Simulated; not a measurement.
**H2Br (doublet): inputs that go wrong at distance H1–H2 along a hydrogen transfer = 0.971 Å**

2 inputs are run for H2Br (doublet) as typed; the log has to tell whether the result can be used and what must change.

Computed with an electronic-structure code, Gaussian basis. Level: the settings change from run to run.

4 further runs of the same task are left out: 1 for a mislabelled method, 2 that didn't finish, 1 set aside as unsound or not needed.

### Step 1. The system

The geometry derives from fragments relaxed apart (PBE0/def2-TZVP) and kept rigid, so it is no stationary point. A hydrogen atom is moved between rigid fragments. No spin-orbit coupling is included. 

3 atoms, charge 0, spin multiplicity 2.

Atoms are counted from 1 here; the program's logs count them from 0.

Bond lengths: H2–Br3 1.620 Å.

### Step 2. Attempt 1

Input file in.yaml:

```yaml
crystal:
  periodic: [false, false, false]
  atoms:
    - {symbol: H, position_ang: [0.000000, 0.000000, -1.187333]}
    - {symbol: H, position_ang: [0.000000, 0.000000, -0.216333]}
    - {symbol: Br, position_ang: [0.000000, 0.000000, 1.403667]}
basis:
  gaussian: {orbitals: STO-3G}
magnetization: {spin_polarized: false, initial_magnetization: 1}
correlation: {active_space: {window: {electrons: 3, orbitals: 2}, fixed_orbitals: true, states: [{multiplicity: 2, weights: [1, 1, 1, 0.5]}]}}
output: {forces: true}
```

Run with:

```bash
$ dft run in.yaml --threads 1 --pin off --events-out ev --progress --plain --max-ram 2393MiB
```

Standard output:

```text
Functional definition: HF
  name "HF"
  cite "Fock, Z. Phys. 61, 126 (1930) doi:10.1007/BF01340294"
  parent pbe
  exchange = exact_x
  correlation = 0
218 factors; integrals over basis functions are off by at most 4.2e-8 eV
mean field evaluation 1: about -69271.0455 eV, gradient 7.6e0 eV
mean field evaluation 2: about -69271.0526 eV, gradient 7.6e0 eV
mean field evaluation 4: about -69271.6392 eV, gradient 4.8e-1 eV
mean field evaluation 8: about -69271.6525 eV, gradient 1.9e-3 eV
mean field evaluation 16: about -69270.5376 eV, gradient 3.5e-3 eV
mean field evaluation 32: about -69270.5359 eV, gradient 8.1e-7 eV
mean field -69271.65249936 eV, -2545.6862753392 hartree, gradient 1.9e-6 eV, S^2 0.750000; 5 other end points of the search recorded, 0 dependent functions left out
reference -69271.65249936 eV, -2545.6862753392 hartree; 19, 18 occupied and 1, 2 virtual orbitals, 218 factors
Error: 4 states are sought, and the space of determinants holds 2 states of this symmetry and spin
```

It took 0.27 s on 1 thread of Arm Neoverse N1, shared host.

What is wrong: The run stopped with an error. It says: «4 states are sought, and the space of determinants holds 2 states of this symmetry and spin». Cure: ask for fewer states or enlarge the space.

### Step 3. Attempt 2

Input file in.yaml:

```yaml
crystal:
  periodic: [false, false, false]
  atoms:
    - {symbol: H, position_ang: [0.000000, 0.000000, -1.187333]}
    - {symbol: H, position_ang: [0.000000, 0.000000, -0.216333]}
    - {symbol: Br, position_ang: [0.000000, 0.000000, 1.403667]}
basis:
  gaussian: {orbitals: def2-SVP}
magnetization: {spin_polarized: false, initial_magnetization: 1}
correlation: {method: sc_nevpt2, electrons: outside_noble_gas}
accuracy: high
```

Same command.

Standard output:

```text
Error: this correlation method needs an active space: name one as the reference
```

Run time: 0.03 s. Hardware: 1 thread of Arm Neoverse N1, shared host.

What is wrong: The run was refused. This method needs an active space and has none. To mend it, add an active_space block.

### Step 4. How the runs ended

```csv
attempt,level,ended,cause,time
1,"CASCI(3,2)/STO-3G",stopped by an error,"4 states are sought, and the space of determinants holds 2 states of this symmetry and spin",0.27 s
2,'sc_nevpt2'/def2-SVP,refused,this method needs an active space and has none,0.03 s
```

1 stopped by an error, 1 refused.
